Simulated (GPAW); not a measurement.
# HfTaNO3 (Pmm2) in GPAW: reference runs

Aim: a first look at HfTaNO3 with PBE, on the cell as given.

Program: GPAW 26.7.0. These are calculated values, not measurements. Logs are shortened: lines on timing, memory, paths and dates and some standing lists are left out, and cuts for length are marked. The log counts tension as positive stress, the text compression.

**1. Starting point**

Symmetry: Pmm2, No. 25, orthorhombic system. Conventional cell: a = 3.523 Å, b = 3.590 Å, c = 5.294 Å, α = 90.00°, β = 90.00°, γ = 90.00°. Ta (site symmetry mm2) has 2 N at 2.00 Å and 2 O at 2.02 Å as nearest neighbours. Hf (site symmetry mm2) has 4 O at 2.03 to 2.06 Å as nearest neighbours. O (site symmetry mm2) has 2 Hf at 2.03 Å as nearest neighbours. O (site symmetry mm2) is surrounded by 2 Hf at 2.06 Å. O (site symmetry mm2) has 2 Ta at 2.02 Å as nearest neighbours. N (site symmetry mm2) has 2 Ta at 2.00 Å as nearest neighbours.

The cell comes from a database or a generator and needn't be the stable form of this composition.

**2. Single point, PBE**

Input file run.py:

```python
from ase import Atoms
from ase.dft.bandgap import bandgap
from ase.io import write
from ase.units import Bohr, GPa
from gpaw import GPAW, PW
from gpaw.elf import elf_from_dft_calculation

atoms = Atoms(['Ta', 'Hf', 'O', 'O', 'O', 'N'],
              cell=[[3.523455, 0.0, 0.0],
                    [0.0, 3.589589, 0.0],
                    [0.0, 0.0, 5.294251]],
              scaled_positions=[[0.5, 0.5, 0.760672],
                                [0.0, 0.0, 0.238067],
                                [0.0, 0.5, 0.059211],
                                [0.5, 0.0, 0.438362],
                                [0.0, 0.5, 0.57461],
                                [0.5, 0.0, 0.929078]],
              pbc=True)

calc = GPAW(mode=PW(800),
            xc='PBE',
            kpts={'size': (8, 8, 5), 'gamma': True},
            occupations={'name': 'fermi-dirac', 'width': 0.05},
            nbands=43,
            convergence={'density': 1e-05, 'energy': 1e-05},
            maxiter=150,
            txt='gpaw.txt')
atoms.calc = calc
energy = atoms.get_potential_energy()
forces = atoms.get_forces()
stress = atoms.get_stress()
calc.write('gs.gpw')
write('result.traj', atoms)
print(f'Energy: {energy:.6f} eV')
print('Forces (eV/A):')
print(forces.round(4))
print('Stress (GPa):', (stress / GPa).round(3))
print('Fermi level:', round(calc.get_fermi_level(), 4), 'eV')
print(f'Gap: {bandgap(calc)[0]:.4f} eV, direct: {bandgap(calc, direct=True)[0]:.4f} eV')

# fields on the real-space grid
write('density.cube', atoms, data=calc.get_pseudo_density() * Bohr**3)
write('potential.cube', atoms, data=calc.get_electrostatic_potential())
write('elf.cube', atoms, data=elf_from_dft_calculation(calc).data)
```

Potentials or basis: GPAW PAW data sets (gpaw-data 1.2.1), pw.

On the command line:

```
$ OMP_NUM_THREADS=1 python run.py
```

gpaw.txt:

```text
__  _  _
 | _ |_)|_||  |
 |__||  | ||/\| - 26.7.0

Input parameters:
  mode=PW(ecut=800.0),
  convergence={'density': 1e-05, 'energy': 1e-05},
  kpts=MonkhorstPack(size=(8, 8, 5), gamma=True),
  maxiter=150,
  nbands=43,
  occupations=Occupations(name='fermi-dirac', width=0.05),
  xc=XC(name='PBE')

Diagonalizing LCAO Hamiltonian
Converting LCAO to pw mode
   .--------.
  /|        |
 * |  N     |
 | |   Ta   |
 |O|        |
 | |        |
 | |  O     |
 Hf.--------.
 |/        /
 *--------*

Atoms  # Å, Bohr magnetons
|   | symbol |        x |        y |        z |    initial magnetic moments |
|---|--------|----------|----------|----------|-----------------------------|
| 0 |     Ta | 1.761727 | 1.794795 | 4.027188 | ( 0.0000,  0.0000,  0.0000) |
| 1 |     Hf | 0.000000 | 0.000000 | 1.260386 | ( 0.0000,  0.0000,  0.0000) |
| 2 |      O | 0.000000 | 1.794795 | 0.313478 | ( 0.0000,  0.0000,  0.0000) |
| 3 |      O | 1.761727 | 0.000000 | 2.320798 | ( 0.0000,  0.0000,  0.0000) |
| 4 |      O | 0.000000 | 1.794795 | 3.042130 | ( 0.0000,  0.0000,  0.0000) |
| 5 |      N | 1.761727 | 0.000000 | 4.918772 | ( 0.0000,  0.0000,  0.0000) |

Unit cell  # Å
| periodic |        x |        y |        z |  lengths |    angles |
|----------|----------|----------|----------|----------|-----------|
|      yes | 3.523455 | 0.000000 | 0.000000 | 3.523455 | 90.000000 |
|      yes | 0.000000 | 3.589589 | 0.000000 | 3.589589 | 90.000000 |
|      yes | 0.000000 | 0.000000 | 5.294251 | 5.294251 | 90.000000 |

Number of symmetries: 4
Symmetry operations  # r_c * U_cc + t_c -> r_c
|   | kind |            matrix            |
|---|------|------------------------------|
| 0 |  E   |  1, 0, 0,  0, 1, 0,  0, 0, 1 |
| 1 |  σ   |  1, 0, 0,  0,-1, 0,  0, 0, 1 |
| 2 |  σ   | -1, 0, 0,  0, 1, 0,  0, 0, 1 |
| 3 |  C2  | -1, 0, 0,  0,-1, 0,  0, 0, 1 |

BZ-sampling:
  Number of BZ points: 320
  Number of IBZ points: 75

  Monkhorst-Pack size: [8, 8, 5]
  Monkhorst-Pack shift: [0.0625, 0.0625, 0.0]

K-points  # in reciprocal-cell coordinates
|     |                                coordinates |     weight |
|-----|--------------------------------------------|------------|
|   0 | (  0.00000000,   0.00000000,   0.00000000) | 0.00312500 |
|   1 | (  0.00000000,   0.00000000,   0.20000000) | 0.00625000 |
|   2 | (  0.00000000,   0.00000000,   0.40000000) | 0.00625000 |
|   3 | (  0.00000000,   0.12500000,   0.00000000) | 0.00625000 |
|   4 | (  0.00000000,   0.12500000,   0.20000000) | 0.01250000 |
|   5 | (  0.00000000,   0.12500000,   0.40000000) | 0.01250000 |
|   6 | (  0.00000000,   0.25000000,   0.00000000) | 0.00625000 |
|   7 | (  0.00000000,   0.25000000,   0.20000000) | 0.01250000 |
|   8 | (  0.00000000,   0.25000000,   0.40000000) | 0.01250000 |
|   9 | (  0.00000000,   0.37500000,   0.00000000) | 0.00625000 |
| ... |                                            |            |
|  74 | (  0.50000000,   0.50000000,   0.40000000) | 0.00625000 |

Plane wave coefficients: 3469
Cutoff: 800.0 eV

Spin-components: 1 (collinear spins)
Bands:           43
Projectors:      32
Spin-degeneracy: 2
Datatype:        complex128

Parallelization:
  kpt:    1
  domain: 1
  band:   1

Density:
  Valence electrons: 48.0
  Components: 1
  Grid points: [24 24 35]
  Charge: 0.0  # |e|

Potential:
  Grid points: [24 24 35]

species:
  Ta:
    name:    Tantalum
    Z:       73.0
    valence: 13
    core:    60
    charge:  0.0  # [|e|]
    compensation charges:
      type: gauss
      rc: 0.42  # [Å]
      lmax: 2
    cutoffs:
      filter: 2.36  # [Å]
      core: 3.45  # [Å]
    projectors
    | kind |    occ | energy [eV] | rcut [Å] |
    |------|--------|-------------|----------|
    |   5s |  2.000 |     -72.790 |    1.365 |
    |   6s |  2.000 |      -5.429 |    1.365 |
    |   5p |  6.000 |     -39.427 |    1.349 |
    |   6p |  0.000 |      -1.396 |    1.349 |
    |   5d |  3.000 |      -3.603 |    1.307 |
    |    d |        |      23.609 |    1.307 |

    Using partial waves for Ta as LCAO basis

  Hf:
    name:    Hafnium
    Z:       72.0
    valence: 12
    core:    60
    charge:  0.0  # [|e|]
    compensation charges:
      type: gauss
      rc: 0.41  # [Å]
      lmax: 2
    cutoffs:
      filter: 2.36  # [Å]
      core: 4.02  # [Å]
    projectors
    | kind |    occ | energy [eV] | rcut [Å] |
    |------|--------|-------------|----------|
    |   5s |  2.000 |     -66.831 |    1.397 |
    |   6s |  2.000 |      -5.097 |    1.397 |
    |   5p |  6.000 |     -35.599 |    1.307 |
    |   6p |  0.000 |      -1.401 |    1.307 |
    |   5d |  2.000 |      -2.699 |    1.334 |
    |    d |        |      24.513 |    1.334 |

    Using partial waves for Hf as LCAO basis

  O:
    name:    Oxygen
    Z:       8.0
    valence: 6
    core:    2
    charge:  0.0  # [|e|]
    compensation charges:
      type: gauss
      rc: 0.21  # [Å]
      lmax: 2
    cutoffs:
      filter: 1.17  # [Å]
      core: 0.83  # [Å]
    projectors
    | kind |    occ | energy [eV] | rcut [Å] |
    |------|--------|-------------|----------|
    |   2s |  2.000 |     -23.961 |    0.688 |
    |   2p |  4.000 |      -9.029 |    0.598 |
    |    s |        |       3.251 |    0.688 |
    |    p |        |      18.182 |    0.598 |
    |    d |        |       0.000 |    0.619 |

    Using partial waves for O as LCAO basis

  N:
    name:    Nitrogen
    Z:       7.0
    valence: 5
    core:    2
    charge:  0.0  # [|e|]
    compensation charges:
      type: gauss
      rc: 0.18  # [Å]
      lmax: 2
    cutoffs:
      filter: 1.11  # [Å]
      core: 0.96  # [Å]
    projectors
    | kind |    occ | energy [eV] | rcut [Å] |
    |------|--------|-------------|----------|
    |   2s |  2.000 |     -18.583 |    0.603 |
    |   2p |  3.000 |      -7.089 |    0.529 |
    |    s |        |       8.629 |    0.603 |
    |    p |        |      20.123 |    0.529 |
    |    d |        |       0.000 |    0.577 |

    Using partial waves for N as LCAO basis

Reference energy: -841662.835084  # eV

eigensolver:
  PPCG
  Converge bands: occupied
  niter=2

density mixing:
  MSR1-Mixer
  Pratt-step length: 0.05
  Maximum mixing coefficient: 0.75
  Old densities: 10
  SVD Regularization: 0.005
  Good broyden scale: 1.0
  Trust region scale: 1.0
  Backstep threshold: 4.0
  History deletion threshold: 6.0
  Fourier metric: weight=20.0, sigma=0.015

occupation numbers:
  Fermi-Dirac:
    width: 0.0500  # eV

poisson solver:
  ecut: 6400.0  # eV

xc functional:
  name: PBE with 2 nearest neighbor stencil

convergence criteria:
- Maximum integral of absolute [dens]ity change: 1e-05 electrons / valence electron
- Maximum [total energy] change in last 3 cyles: 1e-05 eV / valence electron
- Maximum integral of absolute [eigenst]ate change: 4e-08 eV^2 / valence electron
maximum number of iterations: 150

SCF iterations
|iter     | |      energy | eigst |  dens |
|---------|-|-------------|-------|-------|
|iter:   1| |  -65.676606 | +0.18 |       |
|iter:   2| |  -62.996723 | -1.74 | -0.77 |
|iter:   3| |  -56.624320 | -0.80 | -0.83 |
|iter:   4| |  -56.561455 | -2.26 | -1.46 |
|iter:   5| |  -56.561786 | -2.65 | -1.67 |
|iter:   6| |  -56.556649 | -3.11 | -1.97 |
|iter:   7| |  -56.554969 | -4.27 | -2.63 |
|iter:   8| |  -56.554985 | -5.17 | -3.03 |
|iter:   9| |  -56.554979c| -5.77 | -3.41 |
|iter:  10| |  -56.554977c| -6.71 | -3.81 |
|iter:  11| |  -56.554977c| -7.71c| -4.22 |
|iter:  12| |  -56.554977c| -7.80c| -4.90 |
|iter:  13| |  -56.554977c| -8.53c| -5.40c|

Converged in 13 steps
Energy contributions relative to reference atoms: (reference = -841662.835084)

Energy contributions:
  Kinetic:          44.199018
  Coulomb:         -52.544835
  Zero:              0.613402
  External:          0.000000
  Xc:              -48.822563
  Entropy:          -0.000000
  Spinorbit:         0.000000
  ----------------------------
  Free energy:     -56.554977
  Extrapolated:    -56.554977

dipole moment: (-32.570483, -32.036574, -1.307720)  # |e|*Ang

Fermi level: 9.805
Eigenvalues  # (at kpt = [0.000, 0.000, 0.000])
| band index |      eig [eV] | occ [0-2] |
|------------|---------------|-----------|
|          0 |       -59.679 |     2.000 |
|        ... |               |           |
|         16 |         4.836 |     2.000 |
|         17 |         5.015 |     2.000 |
|         18 |         5.677 |     2.000 |
|         19 |         6.088 |     2.000 |
|         20 |         6.774 |     2.000 |
|         21 |         7.363 |     2.000 |
|         22 |         7.904 |     2.000 |
|         23 |         8.703 |     2.000 |
|         24 |        10.776 |     0.000 |
|         25 |        11.603 |     0.000 |
|         26 |        13.147 |     0.000 |
|         27 |        13.494 |     0.000 |
|         28 |        13.823 |     0.000 |
|         29 |        15.281 |     0.000 |
|         30 |        15.322 |     0.000 |
|         31 |        15.789 |     0.000 |
|        ... |               |           |
|         42 |        25.632 |     0.000 |

Gap: 1.895 eV
Transition (v -> c):
  (s=0, k=12, n=23, [0.00, 0.50, 0.00]) -> (s=0, k=0, n=24, [0.00, 0.00, 0.00])
Direct/indirect transitions are different
Direct gap: 2.018 eV
Transition at: (s=0, k=12, n=23, [0.00, 0.50, 0.00])

Forces  # eV/Ang
|       x |       y |        z |
|---------|---------|----------|
| 0.00000 | 0.00000 |  0.03801 |  # Ta   0
| 0.00000 | 0.00000 | -0.01303 |  # Hf   1
| 0.00000 | 0.00000 | -0.25814 |  # O    2
| 0.00000 | 0.00000 |  0.21778 |  # O    3
| 0.00000 | 0.00000 |  0.05542 |  # O    4
| 0.00000 | 0.00000 | -0.03948 |  # N    5

Stress tensor  # eV/Ang^3
|         x |         y |         z |
|-----------|-----------|-----------|
| -0.004174 |  0.000000 |  0.000000 |
|  0.000000 | -0.007204 |  0.000000 |
|  0.000000 |  0.000000 | -0.003518 |

# Writing to gs.gpw (mode='')
```

Wall time 3.8 min (1 thread of Arm Neoverse V2, shared host); peak memory 0.44 GiB.

What came out:

* Free energy: -56.5550 eV
* Pressure: 0.8 GPa
* Largest force: 0.258 eV/Å
* Band gap on the k mesh: 1.89 eV, indirect (least direct gap 2.02 eV)

Forces in eV/Å, atoms in the order of the input:
```
Ta   0.000  0.000  0.038
Hf   0.000  0.000 -0.013
O    0.000  0.000 -0.258
O    0.000  0.000  0.218
O    0.000  0.000  0.055
N    0.000  0.000 -0.039
```

Caveat: spin-orbit coupling is left out, which moves the levels of the heavy elements; an odd mesh through Γ misses points on the zone boundary, where band edges often lie.
